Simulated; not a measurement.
# La2S3: field gradients as cell or settings change

Aim: follow the field gradients at the nuclei of La2S3 through further changes. The cell is a structure deposited in the COD. Its positions were relaxed in an earlier run. Planned: a check of hubbard; a check of n_extra_bands; a check of hubbard with ecutwfc; z stretched by +4 %.

Program: an electronic-structure code. Level of theory: DFT, r2SCAN, plane-wave PAW, default files, scalar-relativistic, as far as a step names no other. These are calculated values, not measurements.

1 further run of the same task is left out (it didn't finish).

### 1 Starting point

Symmetry: Pnma, No. 62, orthorhombic system. Conventional cell: a = 7.660 Å, b = 4.220 Å, c = 15.950 Å, α = 90.00°, β = 90.00°, γ = 90.00°. La (site symmetry m) is surrounded by 8 S at 2.90 to 3.19 Å. Around La (site symmetry m) lie 7 S at 2.90 to 3.11 Å. Around S (site symmetry m) lie 5 La at 2.90 to 3.19 Å. Around S (site symmetry m) lie 5 La at 2.90 to 3.10 Å. S (site symmetry m) is surrounded by 5 La at 2.94 to 3.05 Å.

Coordinates:

```cif
data_structure
_symmetry_space_group_name_H-M 'Pnma'
_symmetry_Int_Tables_number 62
_cell_length_a 7.6600
_cell_length_b 4.2200
_cell_length_c 15.9500
_cell_angle_alpha 90.000
_cell_angle_beta 90.000
_cell_angle_gamma 90.000
_cell_volume 515.59
loop_
_atom_site_label
_atom_site_type_symbol
_atom_site_symmetry_multiplicity
_atom_site_Wyckoff_symbol
_atom_site_fract_x
_atom_site_fract_y
_atom_site_fract_z
_atom_site_occupancy
La1 La 4 c 0.14769 0.25000 0.20491 1
La2 La 4 c 0.76394 0.25000 0.54410 1
S1 S 4 c 0.01382 0.25000 0.39077 1
S2 S 4 c 0.14633 0.25000 0.78016 1
S3 S 4 c 0.37081 0.25000 0.56681 1
```

The earlier run gave: gap on the mesh 1.39 eV, largest force 0.004 eV/Å, pressure -1.5 GPa.

Site by site (atoms counted from 1):

| site | atoms | first shell | V_zz (10²¹ V/m²) | η | C_Q (MHz) |
| --- | --- | --- | --- | --- | --- |
| La1 | 1, 2, 3, 4 | 8 S at 2.90–3.19 Å | -7.58 | 0.48 | -37.7 (¹³⁹La) |
| La5 | 5, 6, 7, 8 | 7 S at 2.90–3.11 Å | -4.95 | 0.43 | -24.7 (¹³⁹La) |
| S9 | 9, 10, 11, 12 | 5 La at 2.90–3.19 Å | -3.73 | 0.20 | 6.25 (³³S) |
| S13 | 13, 14, 15, 16 | 5 La at 2.90–3.10 Å | 3.38 | 0.76 | -5.68 (³³S) |
| S17 | 17, 18, 19, 20 | 5 La at 2.94–3.05 Å | -2.32 | 0.98 | 3.90 (³³S) |

Conventions: |V_zz| ≥ |V_yy| ≥ |V_xx|, η = (V_xx − V_yy)/V_zz, C_Q = eQV_zz/h. Q values from Pyykkö, Mol. Phys. 116, 1328 (2018).

### 2 Trying other settings (hamiltonian.hubbard changed)

The input, input.yaml:

```yaml
crystal:
  lattice:
    - [7.66, 0.0, 0.0]
    - [0.0, 4.22, 0.0]
    - [0.0, 0.0, 15.95]
  atoms:
    - { symbol: La, position: [0.1476889947, 0.25, 0.2049067901] }
    - { symbol: La, position: [0.3523110053, 0.75, 0.7049067901] }
    - { symbol: La, position: [0.6476889947, 0.25, 0.2950932099] }
    - { symbol: La, position: [0.8523110053, 0.75, 0.7950932099] }
    - { symbol: La, position: [0.7639357419, 0.25, 0.5440996784] }
    - { symbol: La, position: [0.7360642581, 0.75, 0.0440996784] }
    - { symbol: La, position: [0.2639357419, 0.25, 0.9559003216] }
    - { symbol: La, position: [0.2360642581, 0.75, 0.4559003216] }
    - { symbol: S, position: [0.0138167973, 0.25, 0.3907708162] }
    - { symbol: S, position: [0.4861832027, 0.75, 0.8907708162] }
    - { symbol: S, position: [0.5138167973, 0.25, 0.1092291838] }
    - { symbol: S, position: [0.9861832027, 0.75, 0.6092291838] }
    - { symbol: S, position: [0.1463327411, 0.25, 0.7801557606] }
    - { symbol: S, position: [0.3536672589, 0.75, 0.2801557606] }
    - { symbol: S, position: [0.6463327411, 0.25, 0.7198442394] }
    - { symbol: S, position: [0.8536672589, 0.75, 0.2198442394] }
    - { symbol: S, position: [0.3708087941, 0.25, 0.5668137303] }
    - { symbol: S, position: [0.1291912059, 0.75, 0.0668137303] }
    - { symbol: S, position: [0.8708087941, 0.25, 0.9331862697] }
    - { symbol: S, position: [0.6291912059, 0.75, 0.4331862697] }
kpoints:
  mp_grid: { grid: [4, 7, 2] }
scf:
  occupations: { method: fermi_dirac, width: 0.02 }
hamiltonian:
  xc: r2scan
  pseudopotentials: { kind: paw }
  hubbard: { sites: [{ species: La, l: f, u_eff: 2.0 }], double_counting: amf }
output:
  forces: true
  stress: true
  populations: true
  efg:
    quadrupole_moments_barn: { La: 0.206, S: -0.0694 }
    contact_densities: true
```

The run is started by

```
> dft run input.yaml --threads 4 --pin off --max-ram 8192MiB --backend cpu --events-out ev --progress --plain --runs-dir out
```

What it wrote:

```text
Warning: RAYON_NUM_THREADS=4 ignored (pool sized by the plan → 4); use --threads N
La: projections on atomic orbitals take those of the free atom [Kr 4d10] 4f0 5s2 5p6 5d1 6s2, of charge +0.00 (hamiltonian.pseudopotentials.projection_atoms); the dataset's partial waves leave at most 1.9e-5 of an orbital's norm unspanned inside its sphere
S: projections on atomic orbitals take those of the free atom [Ne] 3s2 3p4, of charge +0.00 (hamiltonian.pseudopotentials.projection_atoms); the dataset's partial waves leave at most 1.6e-7 of an orbital's norm unspanned inside its sphere
La: output.efg is read without spin–orbit coupling, which moves field gradients at and beside such atoms by some per cent and up to a factor of two; PAW files take it under magnetization.noncollinear and magnetization.spin_orbit
Engine: dft, x86_64-unknown-linux-gnu
Pseudopotentials: kind: paw
Pseudopotential: La, paw, valence charge 11, recommended cutoff 500 eV (meta_gga), La.paw
Pseudopotential: S, paw, valence charge 6, recommended cutoff 500 eV (meta_gga), S.paw
Functional definition: r2SCAN
  parameter k0 = 0.174
  parameter k1 = 0.065
  parameter a1 = 4.9479
  exchange = r2scan_x(k0 = k0, k1 = k1, a1 = a1)
  correlation = r2scan_c
Crystal: 20 atoms, lattice volume = 515.587 Å³
Basis set: ecut = 500 eV, 13059 PW (Γ), exchange–correlation on 240×128×480 points (64 copies of the dense FFT grid, shifted against one another)
Bands: 100, of which v1, the nominal top of the filled ones, is band 80 counted from 1 (79 counted from 0)
Symmetry: 8 space group operations
Space group: Pnma (ITA 62), of the structure as read, at distance tolerance 8.0e-5 Å
k-points: 24 of 56
Non-local potential: La, projectors of the file, l = 0: 3, l = 1: 2, l = 2: 2, l = 3: 3
Non-local potential: S, projectors of the file, l = 0: 2, l = 1: 2, l = 2: 2
PAW form: soft (Blöchl's): semilocal exchange-correlation on the pseudo side does not see the compensation charge
PAW frozen core: La, regenerated for the run's functional (the file was generated under x = pbe(κ = 0.804, μ = 0.2195149727645171), c = pbe(β = 0.06672455060314922))
PAW frozen core: S, regenerated for the run's functional (the file was generated under x = pbe(κ = 0.804, μ = 0.2195149727645171), c = pbe(β = 0.06672455060314922))
PAW one-centre angular grid: La, 974 points (default); XC on 160 Gauss nodes
PAW one-centre angular grid: S, 302 points (default); XC on 160 Gauss nodes
Initial density: superposition of atomic densities (chi_scale 0.1, normalization cell, long waves of neutral atoms under a Hubbard term (reshape's long-wave potential 0.01 eV rms, cloud 3.12 Å wide))
Initial wavefunctions: pseudopotential atomic-orbital guess
Functional: x = r2scan, c = r2scan; τ floored in thin density (d = 2e-4 eV/Å³)
iter 1 solved again at ethr=2.25e-3 eV; its pass at ethr=3.10e-3 eV (dr2=3.60e0 eV) is discarded
SCF iter   1: F=—  HF=-61036.360422 eV  |F-HF|=—  |Δ(HF+E_count)|=         —  Δρ=2.44e-2  dr2=3.61e0  dr2_τ=8.89e-2  ethr=2.25e-3  ⟨swp⟩=1.5  Hψ=13587  notcnv=0
preconditioner: auto → Resta (q_TF=auto, 2.245 Å⁻¹)  ε∞=4.1  [insulator: Δε(μ)=1.235 eV  Ē_g=11.126 eV  σ=0.020 eV  W_gap=1.00  n_scr=96 (ndim 8)  ℏωp=19.6 eV  f_vac=0.000  D(μ)=0.00/eV (n_scr^D=0)  ε∞_Penn≈4.1]
SCF iter   2: F=—  HF=-61037.196861 eV  |F-HF|=—  |Δ(HF+E_count)|=   8.36e-1  Δρ=1.48e-2  dr2=1.21e0  dr2_τ=2.03e-2  ethr=2.25e-3  ⟨swp⟩=4.1  Hψ=6444  notcnv=0  defer=361
SCF iter   3: F=—  HF=-61037.483619 eV  |F-HF|=—  |Δ(HF+E_count)|=   2.87e-1  Δρ=3.74e-3  dr2=1.13e-1  dr2_τ=1.03e-2  ethr=7.54e-4  ⟨swp⟩=3.0  Hψ=3062  notcnv=0  defer=361
SCF iter   4: F=—  HF=-61037.490231 eV  |F-HF|=—  |Δ(HF+E_count)|=   6.61e-3  Δρ=8.99e-4  dr2=5.32e-3  dr2_τ=2.73e-4  ethr=7.03e-5  ⟨swp⟩=4.5  Hψ=3688  notcnv=0  defer=361
SCF iter   5: F=—  HF=-61037.492719 eV  |F-HF|=—  |Δ(HF+E_count)|=   2.49e-3  Δρ=2.56e-4  dr2=4.32e-4  dr2_τ=2.05e-5  ethr=3.32e-6  ⟨swp⟩=2.2  Hψ=3328  notcnv=0  defer=363
SCF iter   6: F=—  HF=-61037.492910 eV  |F-HF|=—  |Δ(HF+E_count)|=   1.91e-4  Δρ=5.27e-5  dr2=2.39e-5  dr2_τ=2.06e-6  ethr=2.70e-7  ⟨swp⟩=2.0  Hψ=3899  notcnv=0  defer=363
SCF iter   7: F=—  HF=-61037.492923 eV  |F-HF|=—  |Δ(HF+E_count)|=   1.35e-5  Δρ=1.22e-5  dr2=9.13e-7  dr2_τ=5.44e-8  ethr=1.50e-8  ⟨swp⟩=2.0  Hψ=4243  notcnv=0  defer=363
SCF iter   8: F=-61037.492924 eV  HF=-61037.492924 eV  |F-HF|=1.28e-8  |Δ(HF+E_count)|=   5.21e-7  Δρ=3.10e-6  dr2=6.99e-8  dr2_τ=7.06e-9  ethr=6.25e-11  ⟨swp⟩=24.8  Hψ=20366  notcnv=0
SCF 1 converged in 8 iterations: F = -61037.492924 eV  dr2 = 6.99e-8
SCF converged after 8 iterations
Free energy (F): -61037.492924 eV
Harris-Foulkes:  -61037.492924 eV  (|F-HF|=1.28e-8)
Internal energy: -61037.492924 eV  (E = F + TS)
E sigma→0 (E₀):  -61037.492924 eV
Fermi energy:    8.660059 eV
--- Per-component energies (eV) ---
  E_band       = -418.199818
  E_kinetic    = 2807.442177
  E_local      = -3891.781609  (includes V_loc(G=0)·N_el)
  E_nonlocal   = 1094.826673
  E_hartree    = 1224.259241
  E_xc         = -2165.639262
  E_vxc        = -2423.353419  (∫ρ·V_xc dr)
  E_hubbard    = -0.005857  (on-site DFT+U / exact-exchange correction)
  E_vhub       = -0.011715  (the Hubbard potential's part of the band-sum identity)
  E_paw        = -50819.725952  (= ΣΔE_a)
  E_vpaw       = -570.446279  (= ΣTr[D̂ρ^β])
  E_aug_tail   = 0.000012  (compensation charges beyond the density's cutoff)
  E_vtau       = 116.605682  (kinetic-family band-sum trace: ∫τ·v_τ [+ j·A + Jᵃ·Aᵃ] dr)
  E_ewald      = -9286.099245
  E_core_change = -0.769102  (= ΣΔE_core)
  E_smearing   = -0.000000  (= −TS)
  E_closure    = -0.000000  (closes the sum)
  Σ components = -61037.492924   (vs F -61037.492924, Δ=0.00e0)
DFT+U double counting: amf (around mean field; hamiltonian.hubbard.double_counting)
--- Forces (eV/Å), atoms counted from 1 ---
  atom   1  La     0.00173197    -0.00000000    -0.00290677
  atom   2  La    -0.00173197     0.00000000    -0.00290677
  atom   3  La     0.00173197    -0.00000000     0.00290677
  atom   4  La    -0.00173197     0.00000000     0.00290677
  atom   5  La     0.00244533     0.00000000    -0.00012926
  atom   6  La    -0.00244533     0.00000000    -0.00012926
  atom   7  La     0.00244533     0.00000000     0.00012926
  atom   8  La    -0.00244533     0.00000000     0.00012926
  atom   9  S     -0.00099454     0.00000000    -0.00282631
  atom  10  S      0.00099454     0.00000000    -0.00282631
  atom  11  S     -0.00099454     0.00000000     0.00282631
  atom  12  S      0.00099454     0.00000000     0.00282631
  atom  13  S      0.00018607    -0.00000000     0.00016194
  atom  14  S     -0.00018607    -0.00000000     0.00016194
  atom  15  S      0.00018607    -0.00000000    -0.00016194
  atom  16  S     -0.00018607    -0.00000000    -0.00016194
  atom  17  S      0.00109113     0.00000000     0.00412256
  atom  18  S     -0.00109113     0.00000000     0.00412256
  atom  19  S      0.00109113     0.00000000    -0.00412256
  atom  20  S     -0.00109113     0.00000000    -0.00412256
  max |Σ_I F_I| component: 8.67e-19 eV/Å
--- Stress (GPa, compression-positive) ---
       -1.201836       0.000000       0.000000
        0.000000      -2.148563       0.000000
        0.000000       0.000000      -1.079793
  P = ⅓ Tr σ = -1.4767 GPa (-14.767 kbar)
--- PAW observables at the nuclei: V_zz in 10²¹ V/m², potentials from the cell's mean, atoms counted from 1 ---
  atom   1  La V_zz =    -7.579769   η = 0.4816   by run symmetry: allowed   C_q = -37.7553 MHz
            electrostatic potential = -9872.166819 V   contact ρ = 2245794.179852 e/Å³
  atom   2  La V_zz =    -7.579769   η = 0.4816   by run symmetry: allowed   C_q = -37.7553 MHz
            electrostatic potential = -9872.166819 V   contact ρ = 2245794.179852 e/Å³
  atom   3  La V_zz =    -7.579769   η = 0.4816   by run symmetry: allowed   C_q = -37.7553 MHz
            electrostatic potential = -9872.166819 V   contact ρ = 2245794.179852 e/Å³
  atom   4  La V_zz =    -7.579769   η = 0.4816   by run symmetry: allowed   C_q = -37.7553 MHz
            electrostatic potential = -9872.166819 V   contact ρ = 2245794.179852 e/Å³
  atom   5  La V_zz =    -4.948656   η = 0.4270   by run symmetry: allowed   C_q = -24.6495 MHz
            electrostatic potential = -9872.724417 V   contact ρ = 2245798.508927 e/Å³
  atom   6  La V_zz =    -4.948656   η = 0.4270   by run symmetry: allowed   C_q = -24.6495 MHz
            electrostatic potential = -9872.724417 V   contact ρ = 2245798.508927 e/Å³
  atom   7  La V_zz =    -4.948656   η = 0.4270   by run symmetry: allowed   C_q = -24.6495 MHz
            electrostatic potential = -9872.724417 V   contact ρ = 2245798.508927 e/Å³
  atom   8  La V_zz =    -4.948656   η = 0.4270   by run symmetry: allowed   C_q = -24.6495 MHz
            electrostatic potential = -9872.724417 V   contact ρ = 2245798.508927 e/Å³
  atom   9  S  V_zz =    -3.728049   η = 0.1990   by run symmetry: allowed   C_q = +6.2560 MHz
            electrostatic potential = -1636.568218 V   contact ρ = 19736.106557 e/Å³
  atom  10  S  V_zz =    -3.728049   η = 0.1990   by run symmetry: allowed   C_q = +6.2560 MHz
            electrostatic potential = -1636.568218 V   contact ρ = 19736.106557 e/Å³
  atom  11  S  V_zz =    -3.728049   η = 0.1990   by run symmetry: allowed   C_q = +6.2560 MHz
            electrostatic potential = -1636.568218 V   contact ρ = 19736.106557 e/Å³
  atom  12  S  V_zz =    -3.728049   η = 0.1990   by run symmetry: allowed   C_q = +6.2560 MHz
            electrostatic potential = -1636.568218 V   contact ρ = 19736.106557 e/Å³
  atom  13  S  V_zz =    +3.380032   η = 0.7610   by run symmetry: allowed   C_q = -5.6720 MHz
            electrostatic potential = -1636.299100 V   contact ρ = 19736.092576 e/Å³
  atom  14  S  V_zz =    +3.380032   η = 0.7610   by run symmetry: allowed   C_q = -5.6720 MHz
            electrostatic potential = -1636.299100 V   contact ρ = 19736.092576 e/Å³
  atom  15  S  V_zz =    +3.380032   η = 0.7610   by run symmetry: allowed   C_q = -5.6720 MHz
            electrostatic potential = -1636.299100 V   contact ρ = 19736.092576 e/Å³
  atom  16  S  V_zz =    +3.380032   η = 0.7610   by run symmetry: allowed   C_q = -5.6720 MHz
            electrostatic potential = -1636.299100 V   contact ρ = 19736.092576 e/Å³
  atom  17  S  V_zz =    -2.327780   η = 0.9708   by run symmetry: allowed   C_q = +3.9062 MHz
            electrostatic potential = -1636.476233 V   contact ρ = 19736.178153 e/Å³
  atom  18  S  V_zz =    -2.327780   η = 0.9708   by run symmetry: allowed   C_q = +3.9062 MHz
            electrostatic potential = -1636.476233 V   contact ρ = 19736.178153 e/Å³
  atom  19  S  V_zz =    -2.327780   η = 0.9708   by run symmetry: allowed   C_q = +3.9062 MHz
            electrostatic potential = -1636.476233 V   contact ρ = 19736.178153 e/Å³
  atom  20  S  V_zz =    -2.327780   η = 0.9708   by run symmetry: allowed   C_q = +3.9062 MHz
            electrostatic potential = -1636.476233 V   contact ρ = 19736.178153 e/Å³
--- Band table (eV; the first three rows and the last of 24) ---
  k-point 0: bands = ["-24.9325", "-24.9320", "-24.9045", "-24.9045", "-24.4975", "-24.4970", "-24.4814", "-24.4812", "-8.7145", "-8.7133", "-8.4913", "-8.4393", "-8.3588", "-8.3224", "-8.1342", "-8.1253", "-8.1185", "-8.0770", "-8.0719", "-8.0550", "-8.0302", "-8.0030", "-8.0026", "-7.8971", "-7.8446", "-7.8293", "-7.7408", "-7.7406", "-7.7362", "-7.7300", "-7.6919", "-7.6909", "-4.3157", "-3.9157", "-3.7016", "-3.3802", "-3.3405", "-3.2373", "-3.2218", "-3.1541", "-3.0791", "-2.9324", "-2.8425", "-2.7758", "4.3321", "4.4322", "4.7756", "5.0332", "5.1014", "5.3352", "5.3524", "5.3934", "5.5826", "5.6013", "5.6596", "5.7595", "5.8811", "5.9587", "6.0598", "6.0882", "6.0983", "6.2182", "6.2437", "6.2687", "6.2877", "6.4883", "6.6177", "6.7140", "6.7587", "6.7659", "6.7967", "7.0012", "7.0764", "7.1763", "7.2246", "7.4560", "7.4561", "7.4565", "7.9220", "7.9587", "9.3538", "9.9907", "10.2960", "10.6875", "10.8500", "10.8899", "10.9730", "11.0144", "11.1241", "11.1598", "11.2236", "11.2238", "11.2458", "11.2650", "11.2655", "11.2798", "11.3364", "11.3609", "11.3774", "11.3802"]
  k-point 1: bands = ["-24.9323", "-24.9323", "-24.9045", "-24.9045", "-24.4972", "-24.4972", "-24.4813", "-24.4813", "-8.7125", "-8.7125", "-8.4390", "-8.4390", "-8.3950", "-8.3950", "-8.1134", "-8.1134", "-8.0816", "-8.0816", "-8.0745", "-8.0745", "-8.0028", "-8.0028", "-7.9308", "-7.9308", "-7.8657", "-7.8657", "-7.7385", "-7.7385", "-7.7347", "-7.7347", "-7.6914", "-7.6914", "-4.1679", "-4.1679", "-3.4916", "-3.4916", "-3.2859", "-3.2859", "-3.1892", "-3.1892", "-3.0169", "-3.0169", "-2.7965", "-2.7965", "4.3544", "4.3544", "4.9421", "4.9421", "5.3168", "5.3168", "5.3416", "5.3416", "5.4544", "5.4544", "5.7815", "5.7815", "5.9097", "5.9097", "6.0433", "6.0433", "6.0930", "6.0930", "6.3164", "6.3164", "6.4101", "6.4101", "6.5764", "6.5764", "6.7807", "6.7807", "6.8962", "6.8962", "7.1755", "7.1755", "7.4498", "7.4498", "7.5400", "7.5400", "7.7675", "7.7675", "9.6146", "9.6146", "10.6058", "10.6058", "10.7862", "10.7862", "10.9993", "10.9993", "11.2003", "11.2003", "11.2093", "11.2093", "11.2504", "11.2504", "11.2577", "11.2577", "11.3445", "11.3445", "11.3801", "11.3801"]
  k-point 2: bands = ["-24.9286", "-24.9282", "-24.9010", "-24.9010", "-24.4929", "-24.4925", "-24.4784", "-24.4782", "-8.6688", "-8.6654", "-8.4515", "-8.4129", "-8.3380", "-8.3167", "-8.2509", "-8.2269", "-8.1240", "-8.1127", "-8.0923", "-8.0845", "-8.0425", "-8.0154", "-7.9790", "-7.8964", "-7.8418", "-7.8398", "-7.8370", "-7.8236", "-7.7769", "-7.7749", "-7.7341", "-7.7294", "-4.1104", "-3.7620", "-3.6296", "-3.3168", "-3.2917", "-3.2800", "-3.2253", "-3.1673", "-3.1632", "-3.0031", "-2.9128", "-2.8756", "4.5508", "4.6306", "4.8507", "5.0061", "5.1117", "5.3011", "5.3693", "5.3988", "5.4251", "5.6228", "5.6271", "5.6717", "5.6753", "5.7973", "6.1098", "6.1437", "6.1763", "6.2165", "6.2576", "6.3206", "6.3696", "6.3797", "6.4239", "6.5173", "6.6820", "6.6984", "6.8840", "7.0900", "7.0992", "7.1202", "7.2335", "7.2580", "7.4183", "7.5088", "7.8103", "7.8337", "9.6502", "10.2041", "10.3374", "10.8114", "10.9184", "10.9497", "11.0187", "11.0458", "11.0652", "11.0811", "11.1294", "11.1586", "11.2524", "11.2650", "11.2879", "11.3223", "11.3274", "11.3380", "11.3544", "11.3591"]
  k-point 23: bands = ["-24.8998", "-24.8998", "-24.8997", "-24.8997", "-24.4706", "-24.4706", "-24.4693", "-24.4693", "-8.5665", "-8.5665", "-8.5631", "-8.5631", "-8.3874", "-8.3874", "-8.3795", "-8.3795", "-8.2093", "-8.2093", "-8.1841", "-8.1841", "-8.1505", "-8.1505", "-8.1325", "-8.1325", "-7.8307", "-7.8307", "-7.8250", "-7.8250", "-7.7745", "-7.7745", "-7.7661", "-7.7661", "-3.6329", "-3.6329", "-3.6105", "-3.6105", "-3.3212", "-3.3212", "-3.3127", "-3.3127", "-2.9096", "-2.9096", "-2.9092", "-2.9092", "4.7479", "4.7479", "4.7558", "4.7558", "5.0284", "5.0284", "5.2261", "5.2261", "5.3747", "5.3747", "5.3964", "5.3964", "5.7464", "5.7464", "5.9121", "5.9121", "6.2349", "6.2349", "6.2477", "6.2477", "6.4878", "6.4878", "6.5260", "6.5260", "6.7690", "6.7690", "6.8851", "6.8851", "7.0935", "7.0935", "7.1059", "7.1059", "7.4911", "7.4911", "7.7200", "7.7200", "10.4810", "10.4810", "10.6585", "10.6585", "11.1505", "11.1505", "11.1637", "11.1637", "11.2512", "11.2512", "11.2561", "11.2561", "11.3236", "11.3236", "11.3295", "11.3295", "11.3603", "11.3603", "11.3698", "11.3698"]
Occupation matrices written to <dir>
--- Löwdin populations: 20 sites ---
  site symbol       q [e]
     0     La     10.3211
     1     La     10.3211
     2     La     10.3211
     3     La     10.3211
     4     La     10.3621
     5     La     10.3621
     6     La     10.3621
     7     La     10.3621
     8      S      6.4376
     9      S      6.4376
    10      S      6.4376
    11      S      6.4376
    12      S      6.3723
    13      S      6.3723
    14      S      6.3723
    15      S      6.3723
    16      S      6.4115
    17      S      6.4115
    18      S      6.4115
    19      S      6.4115
  spilling = 0.002383 (of n_electrons = 160.000000)
```

Wall time 34 s (4 threads of AMD EPYC 9R45 (Zen 5), shared host); peak memory 4.7 GiB.

At the end: gap on the mesh 1.40 eV, largest force 0.004 eV/Å, pressure -1.5 GPa.

Against step 1 (V_zz in 10²¹ V/m²):

```
site          atoms  V_zz, r2SCAN relaxed  V_zz, new settings  η, r2SCAN relaxed  η, new settings
 La1     1, 2, 3, …                 -7.58               -7.58               0.48             0.48
 La5     5, 6, 7, …                 -4.95               -4.95               0.43             0.43
  S9   9, 10, 11, …                 -3.73               -3.73               0.20             0.20
 S13  13, 14, 15, …                  3.38                3.38               0.76             0.76
 S17  17, 18, 19, …                 -2.32               -2.33               0.98             0.97
```

The sizes of the gradients above 0.15 moved by 0.0 % in the median, 0.2 % at the site that moves most (small gradients counted from 0.15; S17, -2.324 to -2.328).

(Continued in part 2 of 4.)
